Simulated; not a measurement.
# SiC (Moissanite): a point defect seen from the nuclei (Pb on a C site)

How do the nuclei near a point defect see it? The defect is Pb on a C site in SiC (Moissanite) (cell charge -2), first unrelaxed. The cell is a supercell built from a structure deposited in the COD. Planned: a single point, then a relaxation, then a check of xc, then r2SCAN.

Program: an electronic-structure code. Level of theory: DFT, PBE, plane-wave PAW, default files, scalar-relativistic, as far as a step names no other. These are calculated values, not measurements.

1 further run of the same task is left out (it didn't finish).

### 1 Starting point

It takes space group P3m1 (No. 156, trigonal). Conventional cell: a = 6.152 Å, b = 6.152 Å, c = 10.096 Å, α = 90.00°, β = 90.00°, γ = 120.00°. Around Si (site symmetry 3m) lie 3 C at 1.87 Å and 1 Pb at 1.94 Å. Around Si (site symmetry 3m) lie 4 C at 1.87 to 1.94 Å. Si (site symmetry m) has 4 C at 1.87 to 1.94 Å as nearest neighbours. Around Si (site symmetry m) lie 3 C at 1.87 to 1.94 Å and 1 Pb at 1.87 Å. Only part of the 16 independent sites is listed.

Structure file:

```
Si Pb C
1.0
     6.15200    0.00000    0.00000
    -3.07600    5.32779    0.00000
     0.00000    0.00000   10.09600
Si Pb C
16 1 15
Direct
  0.16667 0.33333 0.00000
  0.16667 0.33333 0.50000
  0.16667 0.83333 0.00000
  0.16667 0.83333 0.50000
  0.66667 0.33333 0.00000
  0.66667 0.33333 0.50000
  0.66667 0.83333 0.00000
  0.66667 0.83333 0.50000
  0.33333 0.16667 0.25000
  0.33333 0.16667 0.75000
  0.33333 0.66667 0.25000
  0.33333 0.66667 0.75000
  0.83333 0.16667 0.25000
  0.83333 0.16667 0.75000
  0.83333 0.66667 0.25000
  0.83333 0.66667 0.75000
  0.16667 0.33333 0.19250
  0.16667 0.33333 0.69250
  0.16667 0.83333 0.19250
  0.16667 0.83333 0.69250
  0.66667 0.33333 0.19250
  0.66667 0.33333 0.69250
  0.66667 0.83333 0.19250
  0.66667 0.83333 0.69250
  0.33333 0.16667 0.44250
  0.33333 0.16667 0.94250
  0.33333 0.66667 0.44250
  0.33333 0.66667 0.94250
  0.83333 0.16667 0.44250
  0.83333 0.16667 0.94250
  0.83333 0.66667 0.44250
  0.83333 0.66667 0.94250
```

Atom 17 of the input is the impurity.

### 2 First run, atoms as given

Contents of input.yaml:

```yaml
crystal:
  lattice:
    - [6.152, 0.0, 0.0]
    - [-3.076, 5.327788284, 0.0]
    - [0.0, 0.0, 10.096]
  atoms:
    - { symbol: Si, position: [0.1666666666, 0.3333333334, 0.0] }
    - { symbol: Si, position: [0.1666666666, 0.3333333334, 0.5] }
    - { symbol: Si, position: [0.1666666666, 0.8333333334, 0.0] }
    - { symbol: Si, position: [0.1666666666, 0.8333333334, 0.5] }
    - { symbol: Si, position: [0.6666666666, 0.3333333334, 0.0] }
    - { symbol: Si, position: [0.6666666666, 0.3333333334, 0.5] }
    - { symbol: Si, position: [0.6666666666, 0.8333333334, 0.0] }
    - { symbol: Si, position: [0.6666666666, 0.8333333334, 0.5] }
    - { symbol: Si, position: [0.3333333334, 0.1666666666, 0.25] }
    - { symbol: Si, position: [0.3333333334, 0.1666666666, 0.75] }
    - { symbol: Si, position: [0.3333333334, 0.6666666666, 0.25] }
    - { symbol: Si, position: [0.3333333334, 0.6666666666, 0.75] }
    - { symbol: Si, position: [0.8333333334, 0.1666666666, 0.25] }
    - { symbol: Si, position: [0.8333333334, 0.1666666666, 0.75] }
    - { symbol: Si, position: [0.8333333334, 0.6666666666, 0.25] }
    - { symbol: Si, position: [0.8333333334, 0.6666666666, 0.75] }
    - { symbol: Pb, position: [0.1666666666, 0.3333333334, 0.1925] }
    - { symbol: C, position: [0.1666666666, 0.3333333334, 0.6925] }
    - { symbol: C, position: [0.1666666666, 0.8333333334, 0.1925] }
    - { symbol: C, position: [0.1666666666, 0.8333333334, 0.6925] }
    - { symbol: C, position: [0.6666666666, 0.3333333334, 0.1925] }
    - { symbol: C, position: [0.6666666666, 0.3333333334, 0.6925] }
    - { symbol: C, position: [0.6666666666, 0.8333333334, 0.1925] }
    - { symbol: C, position: [0.6666666666, 0.8333333334, 0.6925] }
    - { symbol: C, position: [0.3333333334, 0.1666666666, 0.4425] }
    - { symbol: C, position: [0.3333333334, 0.1666666666, 0.9425] }
    - { symbol: C, position: [0.3333333334, 0.6666666666, 0.4425] }
    - { symbol: C, position: [0.3333333334, 0.6666666666, 0.9425] }
    - { symbol: C, position: [0.8333333334, 0.1666666666, 0.4425] }
    - { symbol: C, position: [0.8333333334, 0.1666666666, 0.9425] }
    - { symbol: C, position: [0.8333333334, 0.6666666666, 0.4425] }
    - { symbol: C, position: [0.8333333334, 0.6666666666, 0.9425] }
total_charge: -2
kpoints:
  mp_grid: { grid: [4, 4, 2] }
scf:
  occupations: { method: fermi_dirac, width: 0.01 }
hamiltonian:
  xc: pbe
  pseudopotentials: { kind: paw }
output:
  forces: true
  stress: true
  populations: true
  efg: { contact_densities: true }
```

Started as:

```console
$ dft run input.yaml --threads 1 --pin off --max-ram 3072MiB --backend cpu --events-out ev --progress --plain --runs-dir out
```

What it wrote:

```text
Warning: RAYON_NUM_THREADS=1 ignored (pool sized by the plan → 1); use --threads N
Pb: output.efg is read without spin–orbit coupling, which moves field gradients at and beside such atoms by some per cent and up to a factor of two; PAW files take it under magnetization.noncollinear and magnetization.spin_orbit
Engine: dft, aarch64-unknown-linux-gnu
Pseudopotentials: kind: paw
Pseudopotential: Si, paw, valence charge 4, recommended cutoff 420 eV (normal), Si.paw
Pseudopotential: Pb, paw, valence charge 14, recommended cutoff 420 eV (normal), Pb.paw
Pseudopotential: C, paw, valence charge 4, recommended cutoff 420 eV (normal), C.paw
Functional definition: PBE
  parameter kappa = 0.804
  parameter beta = 0.06672455060314922
  exchange = pbe_x(kappa = kappa, mu = beta*pi^2/3)
  correlation = pbe_c(beta = beta)
Crystal: 32 atoms, lattice volume = 330.912 Å³
Basis set: ecut = 420 eV, 6459 PW (Γ), exchange–correlation on 90×90×144 points (8 copies of the dense FFT grid, shifted against one another)
Bands: 102, of which v1, the nominal top of the filled ones, is band 70 counted from 1 (69 counted from 0)
Symmetry: 6 space group operations
Space group: P3m1 (ITA 156), of the structure as read, at distance tolerance 6.9e-5 Å
k-points: 8 of 32 (time reversal used)
Non-local potential: Si, projectors of the file, l = 0: 2, l = 1: 2, l = 2: 2
Non-local potential: Pb, projectors of the file, l = 0: 2, l = 1: 2, l = 2: 2, l = 3: 2
Non-local potential: C, projectors of the file, l = 0: 2, l = 1: 2, l = 2: 1
PAW form: soft (Blöchl's): semilocal exchange-correlation on the pseudo side does not see the compensation charge
PAW one-centre angular grid: Si, 110 points (default); XC on 64 Gauss nodes
PAW one-centre angular grid: Pb, 590 points (default); XC on 64 Gauss nodes
PAW one-centre angular grid: C, 110 points (default); XC on 64 Gauss nodes
Initial density: superposition of atomic densities (neutral atoms scaled as one to the charged cell's electrons: chi_scale 0, normalization atom), corrected by the library's trained network
Initial wavefunctions: pseudopotential atomic-orbital guess
Functional: x = pbe(κ = 0.804, μ = 0.2195149727645171), c = pbe(β = 0.06672455060314922)
SCF iter   1: F=—  HF=-25802.294018 eV  |F-HF|=—  |Δ(HF+E_count)|=         —  Δρ=3.10e-2  dr2=2.67e1  ethr=1.77e-3  ⟨swp⟩=9.2  Hψ=4854  notcnv=0  defer=88
preconditioner: auto → Resta (q_TF=auto, 2.364 Å⁻¹)  ε∞=4.7  [insulator: Δε(μ)=0.031 eV  Ē_g=12.510 eV  σ=0.010 eV  W_gap=0.65  n_scr=72 (ndim 8)  ℏωp=24.2 eV  f_vac=0.000  D(μ)=7.09/eV (n_scr^D=36)  ε∞_Penn≈4.7]
SCF iter   2: F=—  HF=-25797.674858 eV  |F-HF|=—  |Δ(HF+E_count)|=    4.62e0  Δρ=1.34e-2  dr2=2.20e0  ethr=1.77e-3  ⟨swp⟩=4.4  Hψ=1561  notcnv=0  defer=178
preconditioner: auto → Kerker (q_TF=auto, 2.364 Å⁻¹)  [metal: Δε(μ)=0.024 eV  Ē_g=12.850 eV  σ=0.010 eV  W_gap=0.44  n_scr=72 (ndim 8)  ℏωp=24.2 eV  f_vac=0.000  D(μ)=8.73/eV (n_scr^D=54)]
SCF iter   3: F=—  HF=-25797.162114 eV  |F-HF|=—  |Δ(HF+E_count)|=   5.13e-1  Δρ=7.00e-3  dr2=7.69e-1  ethr=1.57e-3  ⟨swp⟩=4.5  Hψ=1265  notcnv=0  defer=176
SCF iter   4: F=—  HF=-25797.014541 eV  |F-HF|=—  |Δ(HF+E_count)|=   1.48e-1  Δρ=3.41e-3  dr2=1.75e-1  ethr=5.49e-4  ⟨swp⟩=4.6  Hψ=1158  notcnv=0  defer=176
SCF iter   5: F=—  HF=-25796.977309 eV  |F-HF|=—  |Δ(HF+E_count)|=   3.72e-2  Δρ=9.46e-4  dr2=8.87e-3  ethr=1.25e-4  ⟨swp⟩=4.9  Hψ=1440  notcnv=0  defer=176
SCF iter   6: F=—  HF=-25796.976008 eV  |F-HF|=—  |Δ(HF+E_count)|=   1.30e-3  Δρ=3.65e-4  dr2=9.71e-4  ethr=6.34e-6  ⟨swp⟩=5.0  Hψ=1561  notcnv=0  defer=177
SCF iter   7: F=—  HF=-25796.975905 eV  |F-HF|=—  |Δ(HF+E_count)|=   1.03e-4  Δρ=1.06e-4  dr2=1.13e-4  ethr=6.93e-7  ⟨swp⟩=2.9  Hψ=1247  notcnv=0  defer=177
SCF iter   8: F=—  HF=-25796.975895 eV  |F-HF|=—  |Δ(HF+E_count)|=   1.02e-5  Δρ=3.97e-5  dr2=3.07e-5  ethr=8.10e-8  ⟨swp⟩=3.6  Hψ=1403  notcnv=0  defer=177
SCF iter   9: F=—  HF=-25796.976081 eV  |F-HF|=—  |Δ(HF+E_count)|=   1.86e-4  Δρ=1.35e-5  dr2=1.54e-6  ethr=2.19e-8  ⟨swp⟩=2.8  Hψ=962  notcnv=0  defer=177
SCF iter  10: F=-25796.976081 eV  HF=-25796.976081 eV  |F-HF|=2.61e-8  |Δ(HF+E_count)|=   6.05e-8  Δρ=3.48e-6  dr2=6.67e-8  ethr=7.14e-11  ⟨swp⟩=22.5  Hψ=8401  notcnv=0
SCF 1 converged in 10 iterations: F = -25796.976081 eV  dr2 = 6.67e-8
SCF converged after 10 iterations
Free energy (F): -25796.976081 eV
Harris-Foulkes:  -25796.976081 eV  (|F-HF|=2.61e-8)
Internal energy: -25796.973104 eV  (E = F + TS)
E sigma→0 (E₀):  -25796.974593 eV
Entropy (-TS):   -0.002977 eV (-0.093 meV/atom)
Fermi energy:    13.720427 eV
--- Per-component energies (eV) ---
  E_band       = 506.936509
  E_kinetic    = 2471.258950
  E_local      = -3052.454934  (includes V_loc(G=0)·N_el)
  E_nonlocal   = 1179.770751
  E_hartree    = 1138.029872
  E_xc         = -1903.799424
  E_vxc        = -1878.531656  (∫ρ·V_xc dr)
  E_paw        = -20109.640846  (= ΣΔE_a)
  E_vpaw       = -489.170765  (= ΣTr[D̂ρ^β])
  E_aug_tail   = 0.000263  (compensation charges beyond the density's cutoff)
  E_ewald      = -5520.137737
  E_smearing   = -0.002977  (= −TS)
  E_closure    = 0.000000  (closes the sum)
  E_deformation_potential = -38.369800  (in the stress; not in F)
  Σ components = -25796.976081   (vs F -25796.976081, Δ=0.00e0)
--- Forces (eV/Å), atoms counted from 1 ---
  atom   1  Si     0.00000000    -0.00000000   -17.59615261
  atom   2  Si     0.00000000    -0.00000000     1.36036103
  atom   3  Si    -0.07382244    -0.04262140     0.68613604
  atom   4  Si     0.09046484     0.05222990     0.91641409
  atom   5  Si     0.00000000     0.08524281     0.68613604
  atom   6  Si    -0.00000000    -0.10445980     0.91641409
  atom   7  Si     0.07382244    -0.04262140     0.68613604
  atom   8  Si    -0.09046484     0.05222990     0.91641409
  atom   9  Si    18.93864991   -10.93423462     8.07809770
  atom  10  Si     0.11244701    -0.06492131     0.93761212
  atom  11  Si     0.00000000    21.86846925     8.07809770
  atom  12  Si    -0.00000000     0.12984263     0.93761212
  atom  13  Si   -18.93864991   -10.93423462     8.07809770
  atom  14  Si    -0.11244701    -0.06492131     0.93761212
  atom  15  Si     0.00000000     0.00000000     1.00785505
  atom  16  Si     0.00000000     0.00000000     0.87219165
  atom  17  Pb     0.00000000     0.00000000    -4.23648486
  atom  18  C      0.00000000    -0.00000000    -0.86588466
  atom  19  C      0.20950583     0.12095825    -0.72202260
  atom  20  C     -0.04402968    -0.02542055    -0.88674331
  atom  21  C      0.00000000    -0.24191650    -0.72202260
  atom  22  C      0.00000000     0.05084109    -0.88674331
  atom  23  C     -0.20950583     0.12095825    -0.72202260
  atom  24  C      0.04402968    -0.02542055    -0.88674331
  atom  25  C      0.28627953    -0.16528356    -0.54595375
  atom  26  C      0.17351856    -0.10018099    -1.40312174
  atom  27  C      0.00000000     0.33056713    -0.54595375
  atom  28  C     -0.00000000     0.20036197    -1.40312174
  atom  29  C     -0.28627953    -0.16528356    -0.54595375
  atom  30  C     -0.17351856    -0.10018099    -1.40312174
  atom  31  C      0.00000000     0.00000000    -0.88489214
  atom  32  C      0.00000000     0.00000000    -0.83823198
  max |Σ_I F_I| component: 1.71e-5 eV/Å
--- Stress (GPa, compression-positive) ---
       34.956353       0.000000       0.000000
        0.000000      34.956353      -0.000000
        0.000000      -0.000000      21.279497
  P = ⅓ Tr σ = 30.3974 GPa (303.974 kbar)
--- PAW observables at the nuclei: V_zz in 10²¹ V/m², potentials from the cell's mean, atoms counted from 1 ---
  atom   1  Si V_zz =    -2.892374   η = 0.0000   by run symmetry: allowed
            electrostatic potential = -1364.298176 V   contact ρ = 12809.216786 e/Å³
  atom   2  Si V_zz =    +1.516089   η = 0.0000   by run symmetry: allowed
            electrostatic potential = -1363.690085 V   contact ρ = 12808.049818 e/Å³
  atom   3  Si V_zz =    +1.741294   η = 0.1473   by run symmetry: allowed
            electrostatic potential = -1363.668591 V   contact ρ = 12807.813255 e/Å³
  atom   4  Si V_zz =    +1.697095   η = 0.0193   by run symmetry: allowed
            electrostatic potential = -1363.674431 V   contact ρ = 12807.902973 e/Å³
  atom   5  Si V_zz =    +1.741294   η = 0.1473   by run symmetry: allowed
            electrostatic potential = -1363.668591 V   contact ρ = 12807.813255 e/Å³
  atom   6  Si V_zz =    +1.697095   η = 0.0193   by run symmetry: allowed
            electrostatic potential = -1363.674431 V   contact ρ = 12807.902973 e/Å³
  atom   7  Si V_zz =    +1.741294   η = 0.1473   by run symmetry: allowed
            electrostatic potential = -1363.668591 V   contact ρ = 12807.813255 e/Å³
  atom   8  Si V_zz =    +1.697095   η = 0.0193   by run symmetry: allowed
            electrostatic potential = -1363.674431 V   contact ρ = 12807.902973 e/Å³
  atom   9  Si V_zz =    -4.757663   η = 0.5489   by run symmetry: allowed
            electrostatic potential = -1364.271499 V   contact ρ = 12809.956920 e/Å³
  atom  10  Si V_zz =    +1.510545   η = 0.0815   by run symmetry: allowed
            electrostatic potential = -1363.681605 V   contact ρ = 12807.718550 e/Å³
  atom  11  Si V_zz =    -4.757663   η = 0.5489   by run symmetry: allowed
            electrostatic potential = -1364.271499 V   contact ρ = 12809.956921 e/Å³
  atom  12  Si V_zz =    +1.510545   η = 0.0815   by run symmetry: allowed
            electrostatic potential = -1363.681605 V   contact ρ = 12807.718549 e/Å³
  atom  13  Si V_zz =    -4.757663   η = 0.5489   by run symmetry: allowed
            electrostatic potential = -1364.271499 V   contact ρ = 12809.956920 e/Å³
  atom  14  Si V_zz =    +1.510545   η = 0.0815   by run symmetry: allowed
            electrostatic potential = -1363.681605 V   contact ρ = 12807.718550 e/Å³
  atom  15  Si V_zz =    +1.780849   η = 0.0000   by run symmetry: allowed
            electrostatic potential = -1363.623686 V   contact ρ = 12807.590894 e/Å³
  atom  16  Si V_zz =    +1.684046   η = 0.0000   by run symmetry: allowed
            electrostatic potential = -1363.665658 V   contact ρ = 12807.865478 e/Å³
  atom  17  Pb V_zz =   +18.712760   η = 0.0000   by run symmetry: allowed
            electrostatic potential = -17478.971920 V   contact ρ = 16532327.910437 e/Å³
  atom  18  C  V_zz =    +0.293401   η = 0.0000   by run symmetry: allowed
            electrostatic potential = -420.099295 V   contact ρ = 867.157720 e/Å³
  atom  19  C  V_zz =    -0.550042   η = 0.5702   by run symmetry: allowed
            electrostatic potential = -420.164648 V   contact ρ = 867.180152 e/Å³
  atom  20  C  V_zz =    +0.208392   η = 0.0338   by run symmetry: allowed
            electrostatic potential = -420.131580 V   contact ρ = 867.090141 e/Å³
  atom  21  C  V_zz =    -0.550042   η = 0.5702   by run symmetry: allowed
            electrostatic potential = -420.164648 V   contact ρ = 867.180152 e/Å³
  atom  22  C  V_zz =    +0.208392   η = 0.0338   by run symmetry: allowed
            electrostatic potential = -420.131580 V   contact ρ = 867.090141 e/Å³
  atom  23  C  V_zz =    -0.550042   η = 0.5702   by run symmetry: allowed
            electrostatic potential = -420.164648 V   contact ρ = 867.180152 e/Å³
  atom  24  C  V_zz =    +0.208392   η = 0.0338   by run symmetry: allowed
            electrostatic potential = -420.131580 V   contact ρ = 867.090141 e/Å³
  atom  25  C  V_zz =    +0.198880   η = 0.4256   by run symmetry: allowed
            electrostatic potential = -420.133323 V   contact ρ = 867.191527 e/Å³
  atom  26  C  V_zz =    -0.229314   η = 0.7950   by run symmetry: allowed
            electrostatic potential = -420.166347 V   contact ρ = 867.192900 e/Å³
  atom  27  C  V_zz =    +0.198880   η = 0.4256   by run symmetry: allowed
            electrostatic potential = -420.133323 V   contact ρ = 867.191527 e/Å³
  atom  28  C  V_zz =    -0.229314   η = 0.7950   by run symmetry: allowed
            electrostatic potential = -420.166347 V   contact ρ = 867.192900 e/Å³
  atom  29  C  V_zz =    +0.198880   η = 0.4256   by run symmetry: allowed
            electrostatic potential = -420.133323 V   contact ρ = 867.191527 e/Å³
  atom  30  C  V_zz =    -0.229314   η = 0.7950   by run symmetry: allowed
            electrostatic potential = -420.166347 V   contact ρ = 867.192900 e/Å³
  atom  31  C  V_zz =    +0.224860   η = 0.0000   by run symmetry: allowed
            electrostatic potential = -420.114152 V   contact ρ = 867.181484 e/Å³
  atom  32  C  V_zz =    +0.206350   η = 0.0000   by run symmetry: allowed
            electrostatic potential = -420.113823 V   contact ρ = 867.133378 e/Å³
--- Band table (eV; the first three rows and the last of 8) ---
  k-point 0: bands = ["-9.8877", "-9.8877", "-9.7092", "-9.1134", "-9.1134", "-5.6672", "-4.2532", "-3.9041", "-2.2096", "-1.6962", "-1.6962", "-1.5281", "-1.0875", "-0.8673", "-0.8173", "-0.8173", "-0.7982", "-0.7982", "-0.3311", "-0.3311", "-0.2786", "1.7234", "1.8340", "1.8340", "2.1603", "2.2434", "2.2434", "2.2460", "2.6498", "2.6498", "2.7625", "4.0715", "4.0715", "4.2284", "5.1332", "5.2292", "5.2292", "6.2072", "6.3215", "7.0095", "7.1825", "7.1825", "7.4023", "7.4023", "7.4829", "7.8471", "8.0138", "8.0138", "8.0221", "8.1341", "8.1341", "8.3199", "8.3199", "8.3678", "8.3678", "8.4246", "8.7823", "9.1567", "9.1567", "9.1605", "9.4127", "9.4127", "9.7355", "9.7355", "10.1321", "10.1321", "10.9723", "11.1210", "11.1210", "13.2502", "13.2502", "13.3126", "13.7591", "13.7591", "13.7962", "13.8132", "13.8132", "14.1685", "14.7597", "14.7597", "15.2581", "15.3945", "15.5711", "15.5711", "15.6921", "15.7145", "15.7145", "15.7942", "16.2823", "16.4719", "17.0148", "17.1341", "17.1341", "17.4520", "17.4520", "17.7146", "17.7660", "17.7660", "17.8774", "17.8774", "17.9325", "17.9325"]
[... 3 lines left out ...]
--- Löwdin populations: 32 sites ---
  site symbol       q [e]
     0     Si      3.1310
     1     Si      3.0091
     2     Si      3.0112
     3     Si      2.9922
     4     Si      3.0112
     5     Si      2.9922
     6     Si      3.0112
     7     Si      2.9922
     8     Si      3.1297
     9     Si      2.9910
    10     Si      3.1297
    11     Si      2.9910
    12     Si      3.1297
    13     Si      2.9910
    14     Si      3.0128
    15     Si      2.9885
    16     Pb     14.2080
    17      C      5.0274
    18      C      5.0225
    19      C      5.0264
    20      C      5.0225
    21      C      5.0264
    22      C      5.0225
    23      C      5.0264
    24      C      5.0267
    25      C      5.0272
    26      C      5.0267
    27      C      5.0272
    28      C      5.0267
    29      C      5.0272
    30      C      5.0307
    31      C      5.0244
  spilling = 0.013482 (of n_electrons = 140.000000)
```

It took 60 s on 1 thread of Arm Neoverse V1, shared host; peak memory 0.67 GiB.

State: no gap over 0.1 eV on the mesh, largest force 23.313 eV/Å, pressure 30.4 GPa.

Site by site (atoms counted from 1): 11 of 16, those nearest the defect, the farthest of each element and the two largest gradients.

| site | atoms | distance from the defect (Å) | V_zz (10²¹ V/m²) | η | C_Q (MHz) |
| --- | --- | --- | --- | --- | --- |
| Pb | 17 | 0.00 | 18.71 | 0.00 | – |
| Si9 | 9, 11, 13 | 1.87 | -4.76 | 0.55 | – |
| Si1 | 1 | 1.94 | -2.89 | 0.00 | – |
| C19 | 19, 21, 23 | 3.08 | -0.55 | 0.57 | – |
| C25 | 25, 27, 29 | 3.09 | 0.20 | 0.43 | – |
| C26 | 26, 28, 30 | 3.09 | -0.23 | 0.80 | – |
| Si2 | 2 | 3.10 | 1.52 | 0.00 | – |
| Si15 | 15 | 3.60 | 1.78 | 0.00 | – |
| Si3 | 3, 5, 7 | 3.64 | 1.74 | 0.15 | – |
| Si16 | 16 | 5.71 | 1.68 | 0.00 | – |
| C20 | 20, 22, 24 | 5.91 | 0.21 | 0.03 | – |

Conventions: |V_zz| ≥ |V_yy| ≥ |V_xx|, η = (V_xx − V_yy)/V_zz, C_Q = eQV_zz/h. Quadrupole moments are those of Pyykkö's year-2017 table. A dash under C_Q marks elements without a common quadrupolar isotope.

Direction of the V_zz axis (Cartesian unit vector):

| site | atom | x | y | z |
| --- | --- | --- | --- | --- |
| Si1 | 1 | 0.00 | 0.00 | 1.00 |
| Si2 | 2 | 0.00 | 0.00 | 1.00 |
| Si3 | 3 | 0.00 | 0.00 | 1.00 |
| Si4 | 4 | -0.03 | -0.02 | 1.00 |
| Si9 | 9 | 0.84 | -0.49 | 0.24 |
| Si10 | 10 | -0.03 | 0.02 | 1.00 |
| Si15 | 15 | 0.00 | 0.00 | 1.00 |
| Si16 | 16 | 0.00 | 0.00 | 1.00 |
| Pb | 17 | 0.00 | 0.00 | 1.00 |
| C18 | 18 | 0.00 | 0.00 | 1.00 |

(Continued in part 2 of 4.)
